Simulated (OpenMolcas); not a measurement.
# Ru³⁺ among point charges: CASSCF and CASPT2 levels and susceptibility

How does a field of 4 point charges split the states of Ru³⁺, and what χT follows?

The numbers are computed with OpenMolcas 26.06 (state-averaged CASSCF and CASPT2, spin-orbit coupling by RASSI with atomic mean-field integrals), except any that are marked as measured or tabulated.

### Step 1. Starting point

- Species: Ru³⁺ (ruthenium, Z = 44, 41 electrons)
- Basis: ANO-RCC-VDZP [6s5p3d1f], 43 functions
- Scalar Hamiltonian: DKH2, point nucleus
- Inactive shells: 1s 2s 2p 3s 3p 3d 4s 4p
- Active space: 5 electrons in 5 orbitals (4d)
- Some configurations of this space: 4d5
- Orbitals: optimised for each spin and parity, averaged over all roots

Outer shells as boxes (Hund's rule):

4d5
```
4d [↑ ][↑ ][↑ ][↑ ][↑ ]
```

The ion sits among 4 point charges of -1.5 e arranged as a square (D4h), 1.97 Å from the ion.

Each step is its own input file, run in one work folder so that later steps find the files of earlier ones. Labels, J, g values, rates, χT and fits are worked out afterwards by a script from the matrices that RASSI stores. The input lists half of the charges; inversion (Group=XYZ) makes the rest.

### Step 2. One- and two-electron integrals

a.inp

```
&GATEWAY
Coord
1

Ru 0.0 0.0 0.0
Basis=ANO-RCC-VDZP
Group=XYZ
NoMove
AngMom=0.0 0.0 0.0
AMFI
XField
2 Angstrom 0
1.970000 0.000000 0.000000 -1.500000
0.000000 1.970000 0.000000 -1.500000
&SEWARD
```

Run with:

```console
OMP_NUM_THREADS=1 MOLCAS_MEM=1689 MOLCAS_PROJECT=a pymolcas a.inp > a.log
```

Standard output:

```text
Basis set label: RU.ANO-RCC...6S5P3D1F.

      Electronic valence basis set:
      ------------------
      Associated Effective Charge  44.000000 au
      Associated Actual Charge     44.000000 au
      Nuclear Model: Point charge

      Shell  nPrim  nBasis  Cartesian Spherical Contaminant
         s      21       6        X
         p      18       5        X
         d      13       3                 X
         f       6       1                 X
                  Relativistic Douglas-Kroll-Hess integrals:
                    - DKH order of Hamiltonian: 2
                    - DKH order of Properties : 0
                  Atomic mean-field integrals
```

### Step 3. CASSCF: sextets of even parity, 1 root

a.inp

```
&RASSCF
FileOrb=start.orb
Symmetry=1
Spin=6
nActEl=5 0 0
Inactive=9 9
Ras2=5 0
CIRoot=1 1 1
SDav=1
CIMx=300
Iter=120 100
PrWF=0.3
OrbListing=Nothing
MaxOrb=0
>>> COPY $Project.JobIph JOB001
```

start.orb holds the contracted functions of the basis, ordered by shell, or the orbitals of the step before.

Standard output, shortened:

```text
[...]
      Number of active orbitals                  5
[...]
      Spin quantum number                      2.5
[...]
      Active orbitals                            5   0
[...]
      Number of CSFs                             1
      Number of root(s) required                 1
[...]
      Convergence after  8 iterations
[...]
      Natural orbitals and occupation numbers for root  1
      sym 1:   1.000000   1.000000   1.000000   1.000000   1.000000
::    RASSCF root number  1 Total energy:  -4530.43841136
```

### Step 4. Reference wave functions, quartets of even parity, 24 roots

a.inp

```
&RASSCF
FileOrb=start.orb
Symmetry=1
Spin=4
nActEl=5 0 0
Inactive=9 9
Ras2=5 0
CIRoot=24 24 1
SDav=24
CIMx=300
Iter=120 100
PrWF=0.3
OrbListing=Nothing
MaxOrb=0
>>> COPY $Project.JobIph JOB002
```

Standard output, shortened:

```text
[...]
      Number of active orbitals                  5
[...]
      Spin quantum number                      1.5
[...]
      Active orbitals                            5   0
[...]
      Number of CSFs                            24
      Number of root(s) required                24
[...]
      Convergence after  7 iterations
[...]
      Natural orbitals and occupation numbers for root  1
      sym 1:   1.000000   1.000000   1.921164   1.000000   0.078836
      Natural orbitals and occupation numbers for root  2
      sym 1:   1.018730   1.914361   0.986283   0.997337   0.083288
      Natural orbitals and occupation numbers for root  3
      sym 1:   1.018730   0.997337   0.986283   1.914361   0.083288
::    RASSCF root number  1 Total energy:  -4530.37111547
::    RASSCF root number  2 Total energy:  -4530.36414961
::    RASSCF root number  3 Total energy:  -4530.36414961
[...]
::    RASSCF root number 21 Total energy:  -4530.19381838
::    RASSCF root number 22 Total energy:  -4530.18039889
::    RASSCF root number 23 Total energy:  -4530.18039889
::    RASSCF root number 24 Total energy:  -4530.15716310
```

### Step 5. CASSCF: doublets of even parity, 75 roots

a.inp

```
&RASSCF
FileOrb=start.orb
Symmetry=1
Spin=2
nActEl=5 0 0
Inactive=9 9
Ras2=5 0
CIRoot=75 75 1
SDav=75
CIMx=300
Iter=120 100
PrWF=0.3
OrbListing=Nothing
MaxOrb=0
>>> COPY $Project.JobIph JOB003
```

Standard output, shortened:

```text
[...]
      Number of active orbitals                  5
[...]
      Spin quantum number                      0.5
[...]
      Active orbitals                            5   0
[...]
      Number of CSFs                            75
      Number of root(s) required                75
[...]
      Convergence after  7 iterations
[...]
      Natural orbitals and occupation numbers for root  1
      sym 1:   0.926781   1.192706   1.523790   1.192706   0.164017
      Natural orbitals and occupation numbers for root  2
      sym 1:   1.012047   1.806380   0.994441   1.080718   0.106414
      Natural orbitals and occupation numbers for root  3
      sym 1:   1.080718   1.012047   0.994441   1.806380   0.106414
::    RASSCF root number  1 Total energy:  -4530.30518133
::    RASSCF root number  2 Total energy:  -4530.30386188
::    RASSCF root number  3 Total energy:  -4530.30386188
[...]
::    RASSCF root number 27 Total energy:  -4530.25076779
::    RASSCF root number 28 Total energy:  -4530.24990429
::    RASSCF root number 29 Total energy:  -4530.24990429
::    RASSCF root number 30 Total energy:  -4530.24143938
```

### Step 6. RASSI: spin-orbit coupling between the states

a.inp

```
&RASSI
NrOfJobIphs=3 1 24 75
1
1 2 3 4 5 6 7 8 9 10 11 12 13 14 15 16 17 18 19 20 21 22 23 24
1 2 3 4 5 6 7 8 9 10 11 12 13 14 15 16 17 18 19 20 21 22 23 24 25 26 27
28 29 30 31 32 33 34 35 36 37 38 39 40 41 42 43 44 45 46 47 48 49 50 51
52 53 54 55 56 57 58 59 60 61 62 63 64 65 66 67 68 69 70 71 72 73 74 75
IphNames
JOB001
JOB002
JOB003
EJob
SpinOrbit
DIPRint=1.0
SOCoupling=1000.0
Subsets=2
Property=9
'ANGMOM' 1 'ANGMOM' 2 'ANGMOM' 3 'MLTPL  1' 1 'MLTPL  1' 2 'MLTPL  1' 3
'AMFI' 1 'AMFI' 2 'AMFI' 3
SOProperty=3
'ANGMOM' 1 'ANGMOM' 2 'ANGMOM' 3
```

Run with:

```console
OMP_NUM_THREADS=1 MOLCAS_MEM=1689 MOLCAS_PROJECT=a pymolcas a.inp > a.log
```

Standard output:

```text
SPIN-FREE ENERGIES:
  (Shifted by EMIN (a.u.) =      -4530.4384113575)

 SF State       Relative EMIN(au)   Rel lowest level(eV)    D:o, cm**(-1)      L_eff

     1             0.0000000000        0.0000000000              0.0000         0.0
     2             0.0672958835        1.8312142781          14769.7392         3.2
     3             0.0742617426        2.0207649612          16298.5686         3.2
     4             0.0742617426        2.0207649612          16298.5686         3.2
     5             0.0945578799        2.5730509934          20753.0558         3.4
     6             0.0989469417        2.6924834492          21716.3436         3.3
     7             0.1032745415        2.8102434395          22666.1419         2.9
     8             0.1032745415        2.8102434395          22666.1419         2.9
     9             0.1165803741        3.1723135887          25586.4346         3.6
    10             0.1165803741        3.1723135887          25586.4346         3.6
    11             0.1217063663        3.3117989433          26711.4599         3.9
    12             0.1221349426        3.3234610971          26805.5215         4.0
    26             0.1332300226        3.6253736036          29240.6101         5.1
    27             0.1345494752        3.6612777391          29530.1965         5.2
    28             0.1345494752        3.6612777391          29530.1965         5.2
    29             0.1349452858        3.6720482945          29617.0669         4.9
    30             0.1359401336        3.6991194828          29835.4107         5.3
    13             0.1367956755        3.7223999618          30023.1804         3.0
    14             0.1386548440        3.7729905163          30431.2208         2.8
    31             0.1394305537        3.7940986516          30601.4694         4.5
    32             0.1394305537        3.7940986516          30601.4694         4.5
    33             0.1414913942        3.8501769773          31053.7716         4.1
    34             0.1417232872        3.8564871078          31104.6662         4.5
    15             0.1466997767        3.9919042869          32196.8794         2.1
    35             0.1490448295        4.0557164234          32711.5590         3.7
    36             0.1490448295        4.0557164234          32711.5590         3.7
    37             0.1521435937        4.1400380935          33391.6591         3.6
    38             0.1574213935        4.2836543417          34550.0023         4.5
    39             0.1574213935        4.2836543417          34550.0023         4.5
    40             0.1610716173        4.3829819916          35351.1338         4.2
    41             0.1632017173        4.4409449663          35818.6367         5.6
    16             0.1636865026        4.4541366443          35925.0348         2.3
    42             0.1648355606        4.4854041055          36177.2239         5.1
    43             0.1648355606        4.4854041055          36177.2239         5.1
    44             0.1650581913        4.4914621978          36226.0857         5.1
    45             0.1665711344        4.5326314766          36558.1383         4.5
    17             0.1701342711        4.6295893656          37340.1564         1.9
    18             0.1701342711        4.6295893656          37340.1564         1.9
    46             0.1725387696        4.6950191033          37867.8829         5.0
    47             0.1730176173        4.7080492115          37972.9778         4.4
Eigenvalues of complex Hamiltonian:
   -----------------------------------
  (Shifted by EMIN (a.u.) =      -4530.4384113575)

 SO State       Relative EMIN(au)   Rel lowest level(eV)    D:o, cm**(-1)     J-value

     1            -0.0012285403        0.0000000000              0.0000         2.5
     2            -0.0012285403        0.0000000000              0.0000         2.5
     3            -0.0011856521        0.0011670473              9.4129         2.1
     4            -0.0011856521        0.0011670473              9.4129         2.1
     5            -0.0011054139        0.0033504374             27.0231         1.2
     6            -0.0011054139        0.0033504374             27.0231         1.2
     7             0.0639581683        1.7738207044          14306.8288         3.2
     8             0.0639581683        1.7738207044          14306.8288         3.2
     9             0.0640077701        1.7751704391          14317.7152         3.7
    10             0.0640077701        1.7751704391          14317.7152         3.7
    11             0.0704463225        1.9503723744          15730.8141         2.5
    12             0.0704463225        1.9503723744          15730.8141         2.5
    13             0.0739589227        2.0459550943          16501.7407         2.5
    14             0.0739589227        2.0459550943          16501.7407         2.5
    15             0.0743668726        2.0570559787          16591.2754         2.7
    16             0.0743668726        2.0570559787          16591.2754         2.7
    17             0.0755560108        2.0894140772          16852.2610         2.0
    18             0.0755560108        2.0894140772          16852.2610         2.0
    19             0.0919762164        2.5362306324          20456.0796         3.6
    20             0.0919762164        2.5362306324          20456.0796         3.6
    21             0.0934318503        2.5758404482          20775.5543         3.4
    22             0.0934318503        2.5758404482          20775.5543         3.4
    23             0.0972297432        2.6791863798          21609.0955         1.7
    24             0.0972297432        2.6791863798          21609.0955         1.7
    25             0.0983558498        2.7098293014          21856.2473         1.9
    26             0.0983558498        2.7098293014          21856.2473         1.9
    27             0.0995416744        2.7420972325          22116.5057         2.7
    28             0.0995416744        2.7420972325          22116.5057         2.7
    29             0.1020262999        2.8097073366          22661.8180         2.5
    30             0.1020262999        2.8097073366          22661.8180         2.5
    31             0.1042844553        2.8711548761          23157.4258         2.5
    32             0.1042844553        2.8711548761          23157.4258         2.5
    33             0.1067921921        2.9393938700          23707.8104         2.2
    34             0.1067921921        2.9393938700          23707.8104         2.2
    35             0.1130727477        3.1102964959          25086.2330         3.4
    36             0.1130727477        3.1102964959          25086.2330         3.4
    37             0.1139837131        3.1350851266          25286.1668         3.9
    38             0.1139837131        3.1350851266          25286.1668         3.9
    39             0.1148918498        3.1597967833          25485.4798         3.9
    40             0.1148918498        3.1597967833          25485.4798         3.9
    41             0.1170681350        3.2190165229          25963.1192         3.9
Weights of the five most important spin-orbit-free states for each spin-orbit state.

 SO State  Total energy (au)           Spin-free states, spin, and weights
 -------------------------------------------------------------------------------------------------------
    1        -0.001229       1 2.5  0.9893    6 1.5  0.0034   16 1.5  0.0025    3 1.5  0.0010    4 1.5  0.0010
    2        -0.001229       1 2.5  0.9893    6 1.5  0.0034   16 1.5  0.0025    3 1.5  0.0010    4 1.5  0.0010
    3        -0.001186       1 2.5  0.9898    6 1.5  0.0023   16 1.5  0.0017    4 1.5  0.0012    3 1.5  0.0012
    4        -0.001186       1 2.5  0.9898    6 1.5  0.0023   16 1.5  0.0017    4 1.5  0.0012    3 1.5  0.0012
    5        -0.001105       1 2.5  0.9907    4 1.5  0.0017    3 1.5  0.0017   18 1.5  0.0013   17 1.5  0.0013
    6        -0.001105       1 2.5  0.9907    4 1.5  0.0017    3 1.5  0.0017   18 1.5  0.0013   17 1.5  0.0013
    7         0.063958       2 1.5  0.8217    4 1.5  0.0651    3 1.5  0.0651    5 1.5  0.0291   31 0.5  0.0018
    8         0.063958       2 1.5  0.8217    3 1.5  0.0651    4 1.5  0.0651    5 1.5  0.0291   31 0.5  0.0018
    9         0.064008       2 1.5  0.7960    4 1.5  0.0940    3 1.5  0.0940    5 1.5  0.0034   48 0.5  0.0021
   10         0.064008       2 1.5  0.7960    3 1.5  0.0940    4 1.5  0.0940    5 1.5  0.0034   48 0.5  0.0021
   11         0.070446       4 1.5  0.4714    3 1.5  0.4714    7 1.5  0.0167    8 1.5  0.0167    6 1.5  0.0062
   12         0.070446       3 1.5  0.4714    4 1.5  0.4714    8 1.5  0.0167    7 1.5  0.0167    6 1.5  0.0062
```

Time for these steps: 21 s (1 thread of Arm Neoverse V2, shared host).

Spin-free states, with their symmetry labels:

| state | degeneracy | E (cm-1) | free-ion L (%) |
| --- | --- | --- | --- |
| 6A1 | 1 | 0 | S (100) |
| 4B1 | 1 | 14770 | G (43) |
| 4E | 2 | 16299 | G (48) |
| 4B2 | 1 | 20753 | G (58) |
| 4A2 | 1 | 21716 | G (67) |
| 4E | 2 | 22666 | G (39) |
| 4E | 2 | 25586 | G (81) |
| 4A1 | 1 | 26711 | G (97) |
| 4A1 | 1 | 26806 | G (100) |
| 2A1 | 1 | 29241 | I (47) |
| 2E | 2 | 29530 | I (52) |
| 2A2 | 1 | 29617 | I (35) |
| 2B2 | 1 | 29835 | I (55) |
| 4B1 | 1 | 30023 | D (52) |
| 4B2 | 1 | 30431 | D (62) |
| 2E | 2 | 30601 | I (30) |
| 2A1 | 1 | 31054 | G (38) |
| 2B1 | 1 | 31105 | G (29) |
| 4A1 | 1 | 32197 | D (97) |
| 2E | 2 | 32712 | F (47) |
| 2B2 | 1 | 33392 | F (43) |
| 2E | 2 | 34550 | F (42) |
| 2A2 | 1 | 35351 | F (62) |
| 2B1 | 1 | 35819 | I (78) |

With spin-orbit coupling:

```csv
E (cm-1),Degeneracy,Label,2S+1,g
0.0,2,E1/2,6,2.00 5.99 5.99
9.4,2,E3/2,6,0.18 0.18 5.99
27.0,2,E3/2,6,0.18 0.18 9.99
14307,2,E1/2,4,0.20 0.20 4.35
14318,2,E3/2,4,1.43 5.28 5.28
15731,2,E1/2,4,0.08 0.08 7.14
16502,2,E1/2,4,0.09 0.09 4.40
16591,2,E3/2,4,1.74 3.43 3.43
16852,2,E3/2,4,1.53 1.90 1.90
20456,2,E3/2,4,2.38 4.85 4.85
20776,2,E1/2,4,0.17 0.17 7.05
21609,2,E3/2,4,0.03 0.03 5.44
21856,2,E1/2,4,1.61 3.38 3.38
22117,2,E1/2,4,0.12 0.12 8.62
22662,2,E1/2,4,0.09 0.09 3.70
23157,2,E3/2,4,1.19 1.22 1.22
23708,2,E3/2,4,0.04 0.04 5.84
25086,2,E1/2,4,2.10 2.90 2.90
25286,2,E1/2,4,1.86 4.04 4.04
25485,2,E3/2,4,0.25 0.25 3.91
25963,2,E3/2,4,0.03 0.03 7.80
26557,2,E1/2,4,1.85 5.10 5.10
26685,2,E3/2,4,0.06 0.06 6.08
26753,2,E3/2,4,0.29 0.29 5.89
```

The table of states holds 24 of 76 computed; the rest, higher up, is left out. Principal g values are given for doublets only; a zero marks a field direction without first-order Zeeman splitting.

Powder χT (cm³ K/mol): 2.96 at 2 K, 3.61 at 5 K, 4.02 at 10 K, 4.24 at 20 K, 4.34 at 50 K, 4.36 at 100 K, 4.37 at 150 K, 4.37 at 200 K, 4.37 at 250 K, 4.37 at 300 K.

[end of part 1 of 2]
